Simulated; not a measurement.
# RuRh: the cost of one run

Program: an electronic-structure code. Level of theory: DFT PBE, scalar-relativistic, plane waves, PAW. These are calculated values, not measurements.

1 further run of the same task is left out (it didn't finish).

## 1. The structure to begin with

The structure is hexagonal, space group P-6m2 (No. 187). Conventional cell: a = 2.709 Å, b = 2.709 Å, c = 4.298 Å, α = 90.00°, β = 90.00°, γ = 120.00°. Ru (site symmetry -6m2) is surrounded by 6 Rh at 2.66 Å and 6 Ru at 2.71 Å. Rh (site symmetry -6m2) is surrounded by 6 Ru at 2.66 Å and 6 Rh at 2.71 Å.

Structure file:

```
CELL_PARAMETERS angstrom
2.70942 0.00000 0.00000
-1.35471 2.34642 0.00000
0.00000 0.00000 4.29837
ATOMIC_POSITIONS crystal
Ru 0.00000 0.00000 0.50000
Rh 0.66667 0.33333 0.00000
```

This is candidate A: structure listed in a database for this formula (P-6m2, No. 187).

(A quick probe on a coarse mesh, which set the mesh and smearing, is not shown.)

## 3. A loose first relaxation (candidate A)

Input file input.yaml:

```yaml
crystal:
  lattice:
    - [2.7094150211, 0.0, 0.0]
    - [-1.3547075106, 2.3464222377, 0.0]
    - [0.0, 0.0, 4.2983681]
  atoms:
    - { symbol: Ru, position: [0.0, 0.0, 0.5] }
    - { symbol: Rh, position: [0.66666667, 0.33333333, 0.0] }
basis:
  ecutwfc: 420
kpoints:
  mp_grid: { grid: [6, 6, 4] }
hamiltonian:
  xc: pbe
scf:
  occupations: { method: gaussian, width: 0.1 }
  lower_state_search: "off"
output:
  forces: true
  stress: true
  eigenvalues: true
relax:
  adjacent_minimum: "off"
  f_tol: 0.04
  max_steps: 70
  cell: { stress_tol: 0.4 }
```

The run is started by

```console
$ dft run input.yaml --threads 1 --pin off --max-ram 2560MiB --backend cpu --events-out ev --progress --plain --runs-dir out
```

Q: Estimate wall time and peak memory on 1 thread of Arm Neoverse V2, shared host.

About 4.8 s, with a peak of 0.3 GiB.
